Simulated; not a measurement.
Program: an electronic-structure code.

input.yaml

```yaml
accuracy: low
crystal:
  lattice:
    - [-2.916594, -5.05169, 0.0]
    - [4.374892, -2.525845, 0.0]
    - [0.0, 0.0, 5.678872]
  atoms:
    - { symbol: W, position: [0.75, 0.5, 0.0] }
    - { symbol: C, position: [0.5, 0.6666667, 0.25] }
    - { symbol: W, position: [0.75, 0.5, 0.5] }
    - { symbol: C, position: [0.5, 0.6666667, 0.75] }
    - { symbol: W, position: [0.5, 0.0, 0.0] }
    - { symbol: C, position: [0.25, 0.1666667, 0.25] }
    - { symbol: W, position: [0.5, 0.0, 0.5] }
    - { symbol: C, position: [0.25, 0.1666667, 0.75] }
    - { symbol: W, position: [0.25, 0.5, 0.0] }
    - { symbol: C, position: [0.0, 0.6666667, 0.25] }
    - { symbol: W, position: [0.25, 0.5, 0.5] }
    - { symbol: C, position: [0.0, 0.6666667, 0.75] }
    - { symbol: W, position: [0.0, 0.0, 0.0] }
    - { symbol: C, position: [0.75, 0.1666667, 0.25] }
    - { symbol: W, position: [0.0, 0.0, 0.5] }
    - { symbol: C, position: [0.75, 0.1666667, 0.75] }
basis:
  ecutwfc: 420.0
kpoints:
  mp_grid: { grid: [2, 2, 2] }
hamiltonian:
  xc: pbe
  pseudopotentials: { kind: paw, paw: { folder: soft_1 } }
scf:
  occupations: { method: fermi_dirac, width: 0.36 }
  lower_state_search: "off"
  max_iter: 57
md:
  timestep: 1
  n_steps: 25
  ensemble: nvt_langevin
  temperature: 300.0
  initial_velocities: maxwell_boltzmann
  seed: 822701
  friction: 0.02
  temperature_schedule: [{ n_steps: 500, end_temperature: 100.0 }]
```

Command:

```bash
$ dft run input.yaml --threads 1 --pin off --max-ram 3072MiB --backend cpu --events-out ev --progress --plain --runs-dir out
```

**Question.** What happens when this is run?

**Answer.** The input was rejected before any iteration.

```
Error: invalid value for `md.temperature_schedule`: takes 500 steps (the sum of its n_steps), more than the run's md.n_steps: 25 — raise that, or shorten the schedule
```

The PBE dynamics run behind this (16 atoms in its input) lasted 0.05 s of wall time on one thread of Arm Neoverse V2, with a peak memory of 0.084 GiB. The host was shared, so the time is rough. The program was a development build.
